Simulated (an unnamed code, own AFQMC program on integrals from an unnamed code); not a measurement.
# SnH4 (singlet): AFQMC on the coupled-cluster ladder at distance Sn1–H5 = 1.524 Å, def2-SVP

How near does AFQMC come to the top of the ladder for SnH4 (singlet)?

Program: unnamed code, Gaussian basis, and an in-house AFQMC program on its integrals; all values are calculated. Level of theory: def2-SVP, frozen cores. These are calculated values, not measurements.

To be run: PBE (unrestricted); r2SCAN (unrestricted); PBE0 (unrestricted); B3LYP (unrestricted); wB97M-V (unrestricted); B2PLYP (unrestricted); CCSD(T) on RHF; CCSDT(Q) on RHF; Phaseless AFQMC, CISD trial on RHF; Phaseless AFQMC, single-determinant trial on RHF; Free-projection AFQMC, CISD trial on RHF; UHF.

14 further runs of the same task are left out: 3 that didn't finish, 11 set aside as unsound or not needed. Runs told in other sessions of the task aren't counted.

## 1. The system

The geometry derives from a PBE0/def2-TZVP stationary point (not a proven minimum). One bond is set to the value named and the two fragments are kept rigid. No spin-orbit coupling is included. Elements past krypton take def2 core potentials.

5 atoms, charge 0, spin multiplicity 1.

Atoms are counted from 1 here; the program's logs count them from 0.

Bond lengths: Sn1–H2 1.704 Å, Sn1–H3 1.704 Å, Sn1–H4 1.704 Å, Sn1–H5 1.524 Å. Angles: H2–Sn1–H3 109.5°, H2–Sn1–H4 109.5°, H2–Sn1–H5 109.5°, H3–Sn1–H4 109.5°, H3–Sn1–H5 109.5°, H4–Sn1–H5 109.5°.

## 2. PBE (unrestricted)

in.yaml

```yaml
crystal:
  periodic: [false, false, false]
  atoms:
    - {symbol: Sn, position_ang: [0.000857, -0.000856, -0.000845]}
    - {symbol: H, position_ang: [0.979636, 0.986308, 0.984283]}
    - {symbol: H, position_ang: [-0.988114, -0.980727, 0.981380]}
    - {symbol: H, position_ang: [-0.977540, 0.979361, -0.993263]}
    - {symbol: H, position_ang: [0.885114, -0.884147, -0.872890]}
basis:
  gaussian: {orbitals: def2-SVP}
magnetization: {spin_polarized: true, initial_magnetization: 0}
hamiltonian: {xc: {name: PBE}}
output: {orbitals: {seedname: orbitals}}
```

Run with:

```
> dft run in.yaml --threads 1 --pin off --events-out ev --progress --plain --max-ram 1382MiB
```

What it wrote:

```text
Functional definition: PBE
  name "PBE"
  cite "Perdew, Burke & Ernzerhof, Phys. Rev. Lett. 77, 3865 (1996) doi:10.1103/PhysRevLett.77.3865"
  parent pbe
  parameter kappa = 0.804
  parameter beta = 0.06672455060314922
  exchange = pbe_x(kappa = kappa, mu = beta*pi^2/3)
  correlation = pbe_c(beta = beta)
523 factors; their error is unknown
mean field evaluation 1: about -5893.9323 eV, gradient 9.3e0 eV
mean field evaluation 2: about -5894.4452 eV, gradient 4.9e0 eV
mean field evaluation 4: about -5894.6051 eV, gradient 7.9e-2 eV
mean field evaluation 8: about -5894.5985 eV, gradient 1.3e-4 eV
mean field -5894.59848565 eV, -216.6224988452 hartree, gradient 2.8e-5 eV, S^2 0.000000; 0 other end points of the search recorded, 0 dependent functions left out
reference -5894.59852243 eV, -216.6225001968 hartree; 13, 13 occupied and 33, 33 virtual orbitals, 523 factors
Total energy: -5894.59852243 eV, -216.6225001968 hartree
```

It took 0.48 s on 1 thread of Intel Xeon 6975P-C (Granite Rapids), shared host.

From the report: ⟨S²⟩ of the determinant 0.000 (pure singlet: 0.00).

## 3. r2SCAN (unrestricted)

in.yaml, as its differences from that of step 2:

```diff
@@ -11,3 +11,2 @@
 magnetization: {spin_polarized: true, initial_magnetization: 0}
-hamiltonian: {xc: {name: PBE}}
-output: {orbitals: {seedname: orbitals}}
+hamiltonian: {xc: {name: r2SCAN}}
```

The command is unchanged.

What it wrote:

```text
Functional definition: r2SCAN
  name "r2SCAN"
  cite "Furness, Kaplan, Ning, Perdew & Sun, J. Phys. Chem. Lett. 11, 8208 (2020) doi:10.1021/acs.jpclett.0c02405"
  cite "Furness, Kaplan, Ning, Perdew & Sun, J. Phys. Chem. Lett. 11, 9248 (2020) doi:10.1021/acs.jpclett.0c03077"
  parent r2scan
  parameter k0 = 0.174
  parameter k1 = 0.065
  parameter a1 = 4.9479
  exchange = r2scan_x(k0 = k0, k1 = k1, a1 = a1)
  correlation = r2scan_c
523 factors; their error is unknown
mean field evaluation 1: about -5896.8655 eV, gradient 7.0e0 eV
mean field evaluation 2: about -5897.1510 eV, gradient 3.3e0 eV
mean field evaluation 4: about -5897.2047 eV, gradient 4.3e-2 eV
mean field evaluation 8: about -5897.1979 eV, gradient 3.3e-4 eV
mean field -5897.19785287 eV, -216.7180238286 hartree, gradient 1.1e-5 eV, S^2 0.000000; 0 other end points of the search recorded, 0 dependent functions left out
reference -5897.19786540 eV, -216.7180242892 hartree; 13, 13 occupied and 33, 33 virtual orbitals, 523 factors
Total energy: -5897.19786540 eV, -216.7180242892 hartree
```

Run time: 0.96 s. Hardware: 1 thread of Intel Xeon 6975P-C (Granite Rapids), shared host.

From the report: ⟨S²⟩ of the determinant 0.000 (pure singlet: 0.00).

## 4. PBE0 (unrestricted)

in.yaml, as its differences from that of step 3:

```diff
@@ -11,2 +11,3 @@
 magnetization: {spin_polarized: true, initial_magnetization: 0}
-hamiltonian: {xc: {name: r2SCAN}}
+hamiltonian: {xc: {name: PBE0}}
+output: {orbitals: {seedname: orbitals}}
```

Launched as before.

What it wrote:

```text
Functional definition: PBE0
  name "PBE0"
  cite "Adamo & Barone, J. Chem. Phys. 110, 6158 (1999) doi:10.1063/1.478522"
  cite "Perdew, Burke & Ernzerhof, Phys. Rev. Lett. 77, 3865 (1996) doi:10.1103/PhysRevLett.77.3865"
  parent pbe
  parameter a = 0.25
  parameter kappa = 0.804
  parameter beta = 0.06672455060314922
  exchange = (1 - a)*pbe_x(kappa = kappa, mu = beta*pi^2/3) + a*exact_x
  correlation = pbe_c(beta = beta)
546 factors; integrals over basis functions are off by at most 4.1e-4 eV
mean field evaluation 1: about -5894.9236 eV, gradient 5.6e0 eV
mean field evaluation 2: about -5895.0911 eV, gradient 2.1e0 eV
mean field evaluation 4: about -5895.1091 eV, gradient 6.2e-1 eV
mean field evaluation 8: about -5895.1344 eV, gradient 6.4e-3 eV
mean field -5895.13443816 eV, -216.6421947368 hartree, gradient 6.1e-5 eV, S^2 0.000000; 0 other end points of the search recorded, 0 dependent functions left out
reference -5895.13446566 eV, -216.6421957474 hartree; 13, 13 occupied and 33, 33 virtual orbitals, 546 factors
Total energy: -5895.13446566 eV, -216.6421957474 hartree
```

Run time: 0.75 s. Hardware: 1 thread of Intel Xeon 6975P-C (Granite Rapids), shared host.

From the report: ⟨S²⟩ of the determinant 0.000 (pure singlet: 0.00).

## 5. B3LYP (unrestricted)

in.yaml, as its differences from that of step 4:

```diff
@@ -11,3 +11,2 @@
 magnetization: {spin_polarized: true, initial_magnetization: 0}
-hamiltonian: {xc: {name: PBE0}}
-output: {orbitals: {seedname: orbitals}}
+hamiltonian: {xc: {name: B3LYP}}
```

The command is unchanged.

What it wrote, shortened:

```text
Functional definition: B3LYP
  name "B3LYP"
  cite "Stephens, Devlin, Chabalowski & Frisch, J. Phys. Chem. 98, 11623 (1994) doi:10.1021/j100096a001"
  cite "Becke, Phys. Rev. A 38, 3098 (1988) doi:10.1103/PhysRevA.38.3098"
  cite "Lee, Yang & Parr, Phys. Rev. B 37, 785 (1988) doi:10.1103/PhysRevB.37.785"
  cite "Vosko, Wilk & Nusair, Can. J. Phys. 58, 1200 (1980) doi:10.1139/p80-159"
[...]
546 factors; integrals over basis functions are off by at most 4.1e-4 eV
[...]
mean field -5897.29221062 eV, -216.7214914121 hartree, gradient 7.2e-5 eV, S^2 0.000000; 0 other end points of the search recorded, 0 dependent functions left out
reference -5897.29243775 eV, -216.7214997591 hartree; 13, 13 occupied and 33, 33 virtual orbitals, 546 factors
Total energy: -5897.29243775 eV, -216.7214997591 hartree
```

Wall time 0.72 s (1 thread of Intel Xeon 6975P-C (Granite Rapids), shared host).

From the report: ⟨S²⟩ of the determinant 0.000 (pure singlet: 0.00).

## 6. wB97M-V (unrestricted)

in.yaml, as its differences from that of step 5:

```diff
@@ -11,2 +11,3 @@
 magnetization: {spin_polarized: true, initial_magnetization: 0}
-hamiltonian: {xc: {name: B3LYP}}
+hamiltonian: {xc: {name: wB97M-V}}
+output: {orbitals: {seedname: orbitals}}
```

Same command.

What it wrote, shortened:

```text
Functional definition: wB97M-V
  name "wB97M-V"
  cite "Mardirossian & Head-Gordon, J. Chem. Phys. 144, 214110 (2016) doi:10.1063/1.4952647"
  cite "Becke, J. Chem. Phys. 107, 8554 (1997) doi:10.1063/1.475007"
  cite "Vydrov & Van Voorhis, J. Chem. Phys. 133, 244103 (2010) doi:10.1063/1.3521275"
  # Of w^i u^j: cxij and so on, Table III.
[...]
  gx(w, u) = 1 - cx + cx01*u + cx10*w
  gss(w, u) = css00 + css04*u^4 + css10*w + css20*w^2 + css43*w^4*u^3
  gos(w, u) = cos00 + cos10*w + (cos20 + cos21*u)*w^2 + (cos60 + cos61*u)*w^6
[...]
      + integral(e_c_pw_mod_opposite_spin*gos(b97_w_opposite, b97_u_opposite)) + vv10(b, c)
546 factors; integrals over basis functions are off by at most 4.1e-4 eV
167 factors; integrals over basis functions are off by at most 6.7e-6 eV
[...]
mean field -5893.24330542 eV, -216.5726968905 hartree, gradient 2.1e-5 eV, S^2 0.000000; 0 other end points of the search recorded, 0 dependent functions left out
reference -5893.24334767 eV, -216.5726984429 hartree; 13, 13 occupied and 33, 33 virtual orbitals, 546 factors
Total energy: -5893.24334767 eV, -216.5726984429 hartree
```

It took 2.4 s on 1 thread of Intel Xeon 6975P-C (Granite Rapids), shared host.

From the report: ⟨S²⟩ of the determinant 0.000 (pure singlet: 0.00).

## 7. B2PLYP (unrestricted)

in.yaml, as its differences from that of step 6:

```diff
@@ -11,3 +11,3 @@
 magnetization: {spin_polarized: true, initial_magnetization: 0}
-hamiltonian: {xc: {name: wB97M-V}}
-output: {orbitals: {seedname: orbitals}}
+hamiltonian: {xc: {name: B2PLYP}}
+correlation: {electrons: outside_noble_gas}
```

Launched as before.

What it wrote, shortened:

```text
Functional definition: B2PLYP
  name "B2PLYP"
  cite "Grimme, J. Chem. Phys. 124, 034108 (2006) doi:10.1063/1.2148954"
  cite "Becke, Phys. Rev. A 38, 3098 (1988) doi:10.1103/PhysRevA.38.3098"
  cite "Lee, Yang & Parr, Phys. Rev. B 37, 785 (1988) doi:10.1103/PhysRevB.37.785"
[...]
546 factors; integrals over basis functions are off by at most 4.1e-4 eV
[...]
mean field -5886.12260182 eV, -216.3110158598 hartree, gradient 2.6e-6 eV, S^2 0.000000; 0 other end points of the search recorded, 0 dependent functions left out
9 core orbitals not correlated: weight in the atoms' cores, before any rotation towards them, 0.996 or more for the frozen orbitals, at most 0.003 for the correlated occupied ones
reference -5886.12274527 eV, -216.3110211315 hartree; 4, 4 occupied and 33, 33 virtual orbitals, 546 factors
second order -3.43643224 eV of doubles, -0.00000000 eV of singles
Total energy: -5887.05058198 eV, -216.3451185015 hartree
```

It took 0.72 s on 1 thread of Intel Xeon 6975P-C (Granite Rapids), shared host.

From the report: ⟨S²⟩ of the determinant 0.000 (pure singlet: 0.00).

## 8. CCSD(T) on RHF

in.yaml, as its differences from that of step 7:

```diff
@@ -10,4 +10,3 @@
   gaussian: {orbitals: def2-SVP}
-magnetization: {spin_polarized: true, initial_magnetization: 0}
-hamiltonian: {xc: {name: B2PLYP}}
-correlation: {electrons: outside_noble_gas}
+magnetization: {spin_polarized: false}
+correlation: {method: ccsd_t, electrons: outside_noble_gas, hamiltonian_folder: ham}
```

Same command.

What it wrote, shortened:

```text
Functional definition: HF
  name "HF"
  cite "Fock, Z. Phys. 61, 126 (1930) doi:10.1007/BF01340294"
  parent pbe
[...]
546 factors; integrals over basis functions are off by at most 4.1e-4 eV
[...]
mean field -5867.34616302 eV, -215.6209944608 hartree, gradient 7.5e-7 eV, S^2 0.000000; 0 other end points of the search recorded, 0 dependent functions left out
9 core orbitals not correlated: weight in the atoms' cores, before any rotation towards them, 0.997 or more for the frozen orbitals, at most 0.002 for the correlated occupied ones
reference -5867.34616302 eV, -215.6209944608 hartree; 4, 4 occupied and 33, 33 virtual orbitals, 546 factors
second order -2.76267601 eV of doubles, -0.00000000 eV of singles
cycle   1  -3.32064004 eV  change   -5.6e-1 eV  update   5.5e-2
[...]
cycle   8  -3.53714376 eV  change   -1.5e-8 eV  update   3.1e-6
perturbative correction -0.05422578 eV, -0.0019927607 hartree
Total energy: -5870.93753256 eV, -215.7529748574 hartree
```

It took 0.36 s on 1 thread of Intel Xeon 6975P-C (Granite Rapids), shared host.

From the report: correlation -3.5914 eV; T1 0.010; largest double amplitude 0.04.

This run also writes the integrals to the folder ham.

[end of part 1 of 2]
